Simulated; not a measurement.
## Tb3Zn, space group Pm-3m: a conversion between chain and input file, step by step

Program: the DFT code, driven from Python.

The script reads `tb3zn.yaml`:
```yaml
crystal:
  lattice:
    - [4.754154, 0.0, 0.0]
    - [0.0, 4.754154, 0.0]
    - [0.0, 0.0, 4.754154]
  atoms:
    - { symbol: Tb, position: [0.0, 0.5, 0.5], spin: 6.0 }
    - { symbol: Tb, position: [0.5, 0.0, 0.5], spin: 6.0 }
    - { symbol: Tb, position: [0.5, 0.5, 0.0], spin: 6.0 }
    - { symbol: Zn, position: [0.0, 0.0, 0.0] }
magnetization:
  spin_polarized: true
kpoints:
  mp_grid: { grid: [5, 5, 5] }
hamiltonian:
  xc: pbesol
scf:
  occupations: { method: gaussian, width: 0.1 }
basis:
  ecutwfc: "31 Ry"
output:
  stress: true
  eigenvalues: true
phonons:
  method: fd
  supercell: [2, 2, 2]
```

Notebook, run cell by cell (the value of a cell's last expression is shown):

```python
import dft as az
```

```python
base = az.Calculation.from_yaml("tb3zn.yaml")
print(base.to_python())
```

    (
        az.Lattice.of(((4.754154, 0.0, 0.0), (0.0, 4.754154, 0.0), (0.0, 0.0, 4.754154)))
        .atom("Tb", (0.0, 0.5, 0.5), moment=6.0)
        .atom("Tb", (0.5, 0.0, 0.5), moment=6.0)
        .atom("Tb", (0.5, 0.5, 0.0), moment=6.0)
        .atom("Zn", (0.0, 0.0, 0.0))
        .calculation()
        .basis(cutoff=421.77648681281397)
        .kpoints(5, 5, 5)
        .functional("pbesol")
        .spin("collinear")
        .occupations(method="gaussian", width=0.1)
        .phonons(method="fd", supercell=(2, 2, 2))
        .stress()
        .band_table(publish=True)
    )

The input is only written out: it wasn't run, and its settings aren't tested. The structure comes from a database and needn't be a stable phase.

Time and hardware: the run behind this (4 atoms in its input) needed 0.3 s on one thread of Arm Neoverse V2. The host was shared, and the program was a development build.
